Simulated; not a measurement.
**C₃H₇I: one molecule under many settings**

Aim: run C₃H₇I under a spread of inputs, and see what each costs and gives.

Computed with an electronic-structure code, Gaussian basis. Level: the settings change from run to run.

## 1. The geometry

An earlier PBE0-D4 in a triple-zeta def2 set relaxation fixed the geometry. I takes a core potential in def2 sets; no spin-orbit term is included.

SMILES `CC(C)I`, 11 atoms, charge 0, spin multiplicity 1.

Atoms are counted from 1 here; the program's logs count them from 0.

Bond lengths: C1–C2 1.510 Å, C1–H5 1.090 Å, C1–H6 1.092 Å, C1–H7 1.096 Å, C2–C3 1.510 Å, C2–I4 2.172 Å, C2–H8 1.090 Å, C3–H9 1.092 Å, C3–H10 1.090 Å, C3–H11 1.096 Å. Angles: C2–C1–H5 111.9°, C2–C1–H6 111.1°, C2–C1–H7 109.1°, H5–C1–H6 108.4°, H5–C1–H7 108.3°, H6–C1–H7 108.0°, C1–C2–C3 113.5°, C1–C2–I4 109.5°, C1–C2–H8 110.8°, C3–C2–I4 109.5°, C3–C2–H8 110.8°, I4–C2–H8 102.1°, C2–C3–H9 111.1°, C2–C3–H10 111.9°, C2–C3–H11 109.1°, H9–C3–H10 108.4°, H9–C3–H11 108.0°, H10–C3–H11 108.3°.

## 2. RPBE/def2-TZVPP

Options: D4 dispersion.

in.yaml reads:

```yaml
crystal:
  periodic: [false, false, false]
  atoms:
    - {symbol: C, position_ang: [0.028814, 0.879912, -0.947036]}
    - {symbol: C, position_ang: [-0.209082, -0.436791, -0.247896]}
    - {symbol: C, position_ang: [0.411533, -0.510637, 1.126325]}
    - {symbol: I, position_ang: [-2.344582, -0.801415, -0.098253]}
    - {symbol: H, position_ang: [-0.424857, 0.902585, -1.937978]}
    - {symbol: H, position_ang: [-0.373106, 1.712288, -0.365609]}
    - {symbol: H, position_ang: [1.107796, 1.035377, -1.059659]}
    - {symbol: H, position_ang: [0.122634, -1.269579, -0.867655]}
    - {symbol: H, position_ang: [0.022313, 0.275630, 1.776510]}
    - {symbol: H, position_ang: [0.229013, -1.473166, 1.604367]}
    - {symbol: H, position_ang: [1.494924, -0.371202, 1.037584]}
basis:
  gaussian: {orbitals: def2-TZVPP}
hamiltonian: {xc: {name: RPBE}, dispersion: d4}
output: {forces: true}
```

Run with:

```
> dft run in.yaml --threads 4 --pin off --events-out ev --progress --plain --max-ram 10444MiB
```

Standard output, shortened:

```text
Functional definition: RPBE
  name "RPBE"
  cite "Hammer, Hansen & Nørskov, Phys. Rev. B 59, 7413 (1999) doi:10.1103/PhysRevB.59.7413"
  cite "Perdew, Burke & Ernzerhof, Phys. Rev. Lett. 77, 3865 (1996) doi:10.1103/PhysRevLett.77.3865"
[...]
1320 factors; their error is unknown
[...]
mean field -11329.64242611 eV, -416.3566796521 hartree, gradient 2.9e-5 eV, S^2 0.000000; 0 other end points of the search recorded, 0 dependent functions left out
[...]
reference -11329.64246813 eV, -416.3566811962 hartree; 25, 25 occupied and 216, 216 virtual orbitals, 1320 factors
Total energy: -11330.48090945 eV, -416.3874933465 hartree
Atom 0 at     0.028814     0.879912    -0.947036 Å, force    -0.008635     0.125883    -0.077752 eV/Å
Atom 1 at    -0.209082    -0.436791    -0.247896 Å, force     0.096787    -0.079969    -0.071473 eV/Å
Atom 2 at     0.411533    -0.510637     1.126325 Å, force     0.032068    -0.022172     0.143007 eV/Å
Atom 3 at    -2.344582    -0.801415    -0.098253 Å, force    -0.380926    -0.065146     0.026625 eV/Å
Atom 4 at    -0.424857     0.902585    -1.937978 Å, force    -0.092636     0.013325    -0.212087 eV/Å
Atom 5 at    -0.373106     1.712288    -0.365609 Å, force    -0.079097     0.175494     0.117718 eV/Å
Atom 6 at     1.107796     1.035377    -1.059659 Å, force     0.235614     0.037324    -0.024635 eV/Å
Atom 7 at     0.122634    -1.269579    -0.867655 Å, force     0.068498    -0.176892    -0.131285 eV/Å
Atom 8 at     0.022313     0.275630     1.776510 Å, force    -0.075459     0.162296     0.137355 eV/Å
Atom 9 at     0.229013    -1.473166     1.604367 Å, force    -0.033399    -0.201897     0.108837 eV/Å
Atom 10 at     1.494924    -0.371202     1.037584 Å, force     0.237184     0.031754    -0.016309 eV/Å
Dipole moment:     0.437028     0.095579    -0.016568 e Å
```

Run time: 2 s. Hardware: 4 threads of Arm Neoverse V2, shared host; peak memory 0.29 GiB.

Largest force 0.387 eV/Å, dipole 2.15 D.

## 3. B97M-V/def2-SVPD

Options: atoms shaken by 0.03 Å, high accuracy.

in.yaml reads:

```yaml
crystal:
  periodic: [false, false, false]
  atoms:
    - {symbol: C, position_ang: [0.066004, 0.876999, -0.933370]}
    - {symbol: C, position_ang: [-0.197882, -0.444251, -0.230962]}
    - {symbol: C, position_ang: [0.423451, -0.462834, 1.088685]}
    - {symbol: I, position_ang: [-2.383237, -0.776843, -0.138787]}
    - {symbol: H, position_ang: [-0.417923, 0.877300, -1.892853]}
    - {symbol: H, position_ang: [-0.410414, 1.780290, -0.385548]}
    - {symbol: H, position_ang: [1.085243, 1.048841, -1.085204]}
    - {symbol: H, position_ang: [0.118483, -1.265753, -0.860510]}
    - {symbol: H, position_ang: [-0.025037, 0.301254, 1.780009]}
    - {symbol: H, position_ang: [0.207251, -1.462134, 1.625224]}
    - {symbol: H, position_ang: [1.515825, -0.394774, 1.065766]}
basis:
  gaussian: {orbitals: def2-SVPD}
hamiltonian: {xc: {name: B97M-V}}
accuracy: high
```

Same command.

Standard output, shortened:

```text
Functional definition: B97M-V
  name "B97M-V"
  cite "Mardirossian & Head-Gordon, J. Chem. Phys. 142, 074111 (2015) doi:10.1063/1.4907719"
  cite "Becke, J. Chem. Phys. 107, 8554 (1997) doi:10.1063/1.475007"
  cite "Vydrov & Van Voorhis, J. Chem. Phys. 133, 244103 (2010) doi:10.1063/1.3521275"
  # Of w^i u^j: cxij and so on, Table III.
[...]
  gx(w, u) = cx00 + cx01*u + cx02*u^2 + (cx10 + cx11*u)*w
  gss(w, u) = css00 + css02*u^2 + css10*w + (css32*w^3 + css42*w^4)*u^2
  gos(w, u) = cos00 + cos01*u + cos03*u^3 + cos10*w + cos32*w^3*u^2
[...]
      + integral(e_c_pw_mod_opposite_spin*gos(b97_w_opposite, b97_u_opposite)) + vv10(b, c)
3228 factors; integrals over basis functions are off by at most 3.4e-9 eV
[...]
mean field -11323.47869176 eV, -416.1301665927 hartree, gradient 2.4e-8 eV, S^2 0.000000; 0 other end points of the search recorded, 0 dependent functions left out
reference -11323.47870064 eV, -416.1301669191 hartree; 25, 25 occupied and 126, 126 virtual orbitals, 3228 factors
Total energy: -11323.47870064 eV, -416.1301669191 hartree
```

Run time: 31 s. Hardware: 4 threads of Arm Neoverse V2, shared host; peak memory 0.98 GiB.

## 4. PBE0/ANO-RCC-VTZP

This run has atoms shaken by 0.08 Å, D3(BJ) dispersion, high accuracy.

in.yaml reads:

```yaml
crystal:
  periodic: [false, false, false]
  atoms:
    - {symbol: C, position_ang: [-0.028782, 0.904312, -0.874665]}
    - {symbol: C, position_ang: [-0.328024, -0.330314, -0.269524]}
    - {symbol: C, position_ang: [0.395330, -0.517095, 1.099468]}
    - {symbol: I, position_ang: [-2.363115, -0.718445, -0.185973]}
    - {symbol: H, position_ang: [-0.341186, 0.951486, -1.963498]}
    - {symbol: H, position_ang: [-0.501500, 1.814987, -0.338880]}
    - {symbol: H, position_ang: [1.210670, 1.019593, -1.051159]}
    - {symbol: H, position_ang: [0.148168, -1.299276, -0.842139]}
    - {symbol: H, position_ang: [-0.009839, 0.210171, 1.742204]}
    - {symbol: H, position_ang: [0.225088, -1.487228, 1.622215]}
    - {symbol: H, position_ang: [1.618968, -0.299745, 1.173018]}
basis:
  gaussian: {orbitals: ANO-RCC-VTZP}
hamiltonian: {xc: {name: PBE0}, dispersion: d3bj}
accuracy: high
output: {forces: true}
```

The command is unchanged.

Standard output, shortened:

```text
Functional definition: PBE0
  name "PBE0"
  cite "Adamo & Barone, J. Chem. Phys. 110, 6158 (1999) doi:10.1063/1.478522"
  cite "Perdew, Burke & Ernzerhof, Phys. Rev. Lett. 77, 3865 (1996) doi:10.1103/PhysRevLett.77.3865"
  parent pbe
[...]
4865 factors; integrals over basis functions are off by at most 5.2e-9 eV
[...]
mean field -196839.38229718 eV, -7233.7138768961 hartree, gradient 6.6e-8 eV, S^2 0.000000; 0 other end points of the search recorded, 0 dependent functions left out
[...]
reference -196839.38230208 eV, -7233.7138770762 hartree; 39, 39 occupied and 217, 217 virtual orbitals, 4865 factors
Total energy: -196839.60170797 eV, -7233.7219400937 hartree
Relativity: scalar
Atom 0 at    -0.028782     0.904312    -0.874665 Å, force     2.793835     4.216851    -3.277454 eV/Å
Atom 1 at    -0.328024    -0.330314    -0.269524 Å, force     3.519539    -5.943593     0.982220 eV/Å
Atom 2 at     0.395330    -0.517095     1.099468 Å, force     2.058149    -0.210716     0.463380 eV/Å
Atom 3 at    -2.363115    -0.718445    -0.185973 Å, force    -1.053742    -0.196434     0.253059 eV/Å
Atom 4 at    -0.341186     0.951486    -1.963498 Å, force    -0.115441     0.012684     1.253970 eV/Å
Atom 5 at    -0.501500     1.814987    -0.338880 Å, force     1.088084    -1.372510    -0.759784 eV/Å
Atom 6 at     1.210670     1.019593    -1.051159 Å, force    -3.204867    -0.050356     1.040820 eV/Å
Atom 7 at     0.148168    -1.299276    -0.842139 Å, force    -1.426220     2.543471     0.606002 eV/Å
Atom 8 at    -0.009839     0.210171     1.742204 Å, force    -0.491454     1.111942     1.185205 eV/Å
Atom 9 at     0.225088    -1.487228     1.622215 Å, force     0.038694     0.509643    -0.803422 eV/Å
Atom 10 at     1.618968    -0.299745     1.173018 Å, force    -3.206577    -0.620982    -0.943998 eV/Å
Dipole moment:     0.332627     0.072242    -0.013930 e Å
```

Wall time 3.6 min (4 threads of Arm Neoverse V2, shared host); peak memory 2.7 GiB.

Largest force 6.977 eV/Å, dipole 1.64 D.

## 5. HSE06/def2-TZVPP

Options: finite nuclei, D3(BJ) with three-body dispersion.

in.yaml reads:

```yaml
crystal:
  periodic: [false, false, false]
  atoms:
    - {symbol: C, position_ang: [0.028814, 0.879912, -0.947036]}
    - {symbol: C, position_ang: [-0.209082, -0.436791, -0.247896]}
    - {symbol: C, position_ang: [0.411533, -0.510637, 1.126325]}
    - {symbol: I, position_ang: [-2.344582, -0.801415, -0.098253]}
    - {symbol: H, position_ang: [-0.424857, 0.902585, -1.937978]}
    - {symbol: H, position_ang: [-0.373106, 1.712288, -0.365609]}
    - {symbol: H, position_ang: [1.107796, 1.035377, -1.059659]}
    - {symbol: H, position_ang: [0.122634, -1.269579, -0.867655]}
    - {symbol: H, position_ang: [0.022313, 0.275630, 1.776510]}
    - {symbol: H, position_ang: [0.229013, -1.473166, 1.604367]}
    - {symbol: H, position_ang: [1.494924, -0.371202, 1.037584]}
basis:
  gaussian: {orbitals: def2-TZVPP, nuclear_model: gaussian}
hamiltonian: {xc: {name: HSE06}, dispersion: d3bjatm}
```

Launched as before.

Standard output, shortened:

```text
Functional definition: HSE06
  name "HSE06"
  cite "Heyd, Scuseria & Ernzerhof, J. Chem. Phys. 118, 8207 (2003) doi:10.1063/1.1564060"
  cite "Krukau, Vydrov, Izmaylov & Scuseria, J. Chem. Phys. 125, 224106 (2006) doi:10.1063/1.2404663"
  cite "Heyd & Scuseria, J. Chem. Phys. 120, 7274 (2004) doi:10.1063/1.1668634"
  cite "Ernzerhof & Perdew, J. Chem. Phys. 109, 3313 (1998) doi:10.1063/1.476928"
  cite "Perdew, Burke & Ernzerhof, Phys. Rev. Lett. 77, 3865 (1996) doi:10.1103/PhysRevLett.77.3865"
  parent pbe
[...]
  # The whole range is PBE's own exchange, as in plane waves. The composition of these papers is wPBEh.
[...]
1371 factors; their error is unknown
109 factors; integrals over basis functions are off by at most 4.1e-7 eV
[...]
mean field -11323.95890619 eV, -416.1478141473 hartree, gradient 4.9e-5 eV, S^2 0.000000; 0 other end points of the search recorded, 0 dependent functions left out
reference -11323.95894665 eV, -416.1478156344 hartree; 25, 25 occupied and 216, 216 virtual orbitals, 1371 factors
Total energy: -11324.13025092 eV, -416.1541109502 hartree
```

It took 2.2 s on 4 threads of Arm Neoverse V2, shared host; peak memory 0.49 GiB.

(Part 1 of 2 ends here.)
